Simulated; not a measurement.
# Molecular dynamics of NaLiSi₂H₄O₇

input.yaml

```yaml
accuracy: low
crystal:
  lattice:
    - [7.1915, -4.167, 0.0]
    - [7.1915, 4.167, 0.0]
    - [-0.581697, 0.0, 5.02746]
  atoms:
    - { symbol: Na, position: [0.3380321, 0.60815936, 0.27604522] }
    - { symbol: Na, position: [0.65403217, 0.30427252, 0.65948437] }
    - { symbol: Li, position: [0.95235582, 0.08306106, 0.2009317] }
    - { symbol: Li, position: [0.07294523, 0.82879202, 0.52189284] }
    - { symbol: Si, position: [0.08509523, 0.280867, 0.05809718] }
    - { symbol: Si, position: [0.70444375, 0.95058506, 0.45818686] }
    - { symbol: Si, position: [0.92922106, 0.70962896, 0.93848305] }
    - { symbol: Si, position: [0.27715495, 0.06454552, 0.57014757] }
    - { symbol: H, position: [0.38641673, -0.20675501, 0.02757681] }
    - { symbol: H, position: [0.80893519, 0.47867185, 0.53515778] }
    - { symbol: H, position: [0.66637949, 0.79596281, 1.05496905] }
    - { symbol: H, position: [0.2410906, 0.39981878, 0.63769336] }
    - { symbol: H, position: [0.42206444, 0.35762433, -0.06084745] }
    - { symbol: H, position: [0.7114237, 0.40409356, 0.25122282] }
    - { symbol: H, position: [0.50719967, 0.86009897, 0.79568758] }
    - { symbol: H, position: [0.2633206, 0.58652008, 0.88691942] }
    - { symbol: O, position: [0.89455115, 0.27419585, 0.01755933] }
    - { symbol: O, position: [0.804293, 0.05428086, 0.40116466] }
    - { symbol: O, position: [0.05675534, 0.82526249, 1.04393029] }
    - { symbol: O, position: [0.27320966, 0.89310326, 0.40724532] }
    - { symbol: O, position: [0.13615544, 0.24160644, 0.37039785] }
    - { symbol: O, position: [0.75968855, 0.81717179, 0.16755679] }
    - { symbol: O, position: [0.81750896, 0.79177123, 0.67523361] }
    - { symbol: O, position: [0.2448309, 0.15354856, 0.87543654] }
    - { symbol: O, position: [0.04253245, 0.48850739, 0.02754208] }
    - { symbol: O, position: [0.50432849, 0.01530188, 0.55020285] }
    - { symbol: O, position: [0.50318749, 0.33261411, 0.06898337] }
    - { symbol: O, position: [0.69517207, 0.48188564, 0.43319308] }
    - { symbol: O, position: [0.50173319, 0.78076916, 0.97085018] }
    - { symbol: O, position: [0.27322212, 0.52458257, 0.65175306] }
basis:
  ecutwfc: 420.0
kpoints:
  mp_grid: { grid: [2, 2, 2] }
hamiltonian:
  xc: pbe
scf:
  occupations: { method: fermi_dirac, width: 0.05 }
  lower_state_search: "off"
md:
  timestep: 0.5
  n_steps: 400
  ensemble: nvt_nose_hoover
  temperature: 1950.0
  initial_velocities: maxwell_boltzmann
  seed: 322767
  nose_hoover: { tau: 100.0, chain_length: 3 }
```

Run as:

```bash
$ dft run input.yaml --threads 2 --pin off --max-ram 5120MiB --backend cpu --events-out ev --progress --plain --runs-dir out
```

It goes on from the last frame of an earlier run, with new velocities.

Output, in part (step lines):

```
md step     0: t =     0.00 fs  T =  1950.0 K  F+E_penalty+E_count = -14008.28144934 eV  E_kin = 7.309653 eV  conserved = -14000.97179640 eV  (10 SCF iters)
md step     1: t =     0.50 fs  T =  1845.2 K  F+E_penalty+E_count = -14007.88033666 eV  E_kin = 6.916983 eV  conserved = -14000.96335613 eV  (9 SCF iters)
md step     2: t =     1.00 fs  T =  1833.1 K  F+E_penalty+E_count = -14007.84089129 eV  E_kin = 6.871561 eV  conserved = -14000.96935145 eV  (9 SCF iters)
md step     3: t =     1.50 fs  T =  1895.0 K  F+E_penalty+E_count = -14008.08225739 eV  E_kin = 7.103344 eV  conserved = -14000.97897253 eV  (9 SCF iters)
md step     4: t =     2.00 fs  T =  1993.4 K  F+E_penalty+E_count = -14008.45559621 eV  E_kin = 7.472433 eV  conserved = -14000.98327238 eV  (9 SCF iters)
md step     5: t =     2.50 fs  T =  2104.9 K  F+E_penalty+E_count = -14008.87600029 eV  E_kin = 7.890205 eV  conserved = -14000.98594708 eV  (6 SCF iters)
md step     6: t =     3.00 fs  T =  2214.0 K  F+E_penalty+E_count = -14009.29038756 eV  E_kin = 8.299413 eV  conserved = -14000.99113924 eV  (7 SCF iters)
md step     7: t =     3.50 fs  T =  2300.8 K  F+E_penalty+E_count = -14009.62292424 eV  E_kin = 8.624525 eV  conserved = -14000.99852141 eV  (6 SCF iters)
[... lines left out ...]
md step   400: t =   200.00 fs  T =  1689.9 K  F+E_penalty+E_count = -14010.75643364 eV  E_kin = 6.334833 eV  conserved = -14000.99414397 eV  (8 SCF iters)
```

The steps, from the saved trajectory:

| time (fs) | T (K) | potential energy less start (eV) | conserved less start (meV/atom) |
| --- | --- | --- | --- |
| 0.0 | 1950 | 0.000 | 0.00 |
| 6.5 | 2290 | -1.305 | -0.98 |
| 13.0 | 2104 | -0.597 | -0.23 |
| 19.5 | 2564 | -2.361 | -0.78 |
| 26.0 | 2674 | -2.802 | -0.24 |
| 32.5 | 2656 | -2.826 | -0.32 |
| 39.0 | 2304 | -1.623 | -0.67 |
| 45.5 | 2461 | -2.332 | -1.18 |
| 52.0 | 2016 | -0.750 | 0.09 |
| 58.5 | 2560 | -2.966 | -1.06 |
| 65.0 | 2425 | -2.624 | -1.07 |
| 71.5 | 2117 | -1.628 | -0.41 |
| 78.0 | 2115 | -1.809 | -0.88 |
| 84.5 | 2219 | -2.394 | -1.32 |
| 91.0 | 1910 | -1.392 | -0.74 |
| 97.5 | 2159 | -2.505 | -1.00 |
| 104.0 | 2389 | -3.571 | -1.10 |
| 110.5 | 1664 | -1.015 | -0.24 |
| 117.0 | 1946 | -2.274 | -1.64 |
| 123.5 | 1837 | -1.985 | -0.98 |
| 130.0 | 1836 | -2.099 | -0.62 |
| 136.5 | 1874 | -2.372 | -0.46 |
| 143.0 | 1776 | -2.117 | -0.45 |
| 149.5 | 1982 | -3.010 | -0.94 |
| 156.0 | 2128 | -3.652 | -0.84 |
| 162.5 | 1899 | -2.874 | -0.40 |
| 169.0 | 1950 | -3.169 | -1.07 |
| 175.5 | 1901 | -3.043 | -0.63 |
| 182.0 | 2117 | -3.929 | -1.03 |
| 188.5 | 1721 | -2.484 | -0.32 |
| 195.0 | 2218 | -4.431 | -1.28 |

All steps were run. The conserved energy stayed within 1.9 meV per atom of its start (net change -0.74 meV per atom), so there is no drift, though single steps change it by up to 33 meV in the whole system, a sign of fast motions only just resolved. A run of 0.2 ps of so small a system gives no equilibrium averages. Limits of this set-up: coarse k mesh, low accuracy level.

Mean squared displacements from the first frame to the last, about the centre of mass: Na 3.24 Å², Li 2.54 Å², Si 0.44 Å², H 4.39 Å², O 1.57 Å².

Last frame:

```xyz
30
Lattice="7.1915 -4.1670 0.0000 7.1915 4.1670 0.0000 -0.5817 0.0000 5.0275" Properties=species:S:1:pos:R:3
Na 5.593 0.498 1.156
Na 8.467 -2.416 2.895
Li 7.037 -4.801 1.559
Li 6.435 3.941 4.242
Si 2.584 0.910 0.479
Si 11.248 0.753 2.216
Si 10.588 -0.592 4.646
Si 2.917 -0.457 3.241
H 1.087 -1.791 0.073
H 8.029 -0.410 0.969
H 8.732 1.097 4.637
H 6.226 2.348 3.128
H 7.699 -0.555 -1.511
H 6.959 -1.420 1.352
H 7.664 1.680 3.281
H 5.885 -1.894 3.929
O 8.094 -3.750 0.676
O 5.643 -3.643 2.878
O 4.760 2.727 4.926
O 8.531 3.518 3.542
O 3.323 0.660 2.028
O 10.814 0.457 0.722
O 10.260 -0.420 3.057
O 3.397 0.283 4.725
O 2.636 2.650 0.033
O 3.474 -1.753 2.554
O 6.832 -0.960 -1.154
O 7.583 -0.807 1.702
O 7.695 1.395 4.903
O 7.087 1.752 2.494
```

The run took 34 min on 2 threads of Arm Neoverse V1 (shared host), peak memory 0.88 GiB.
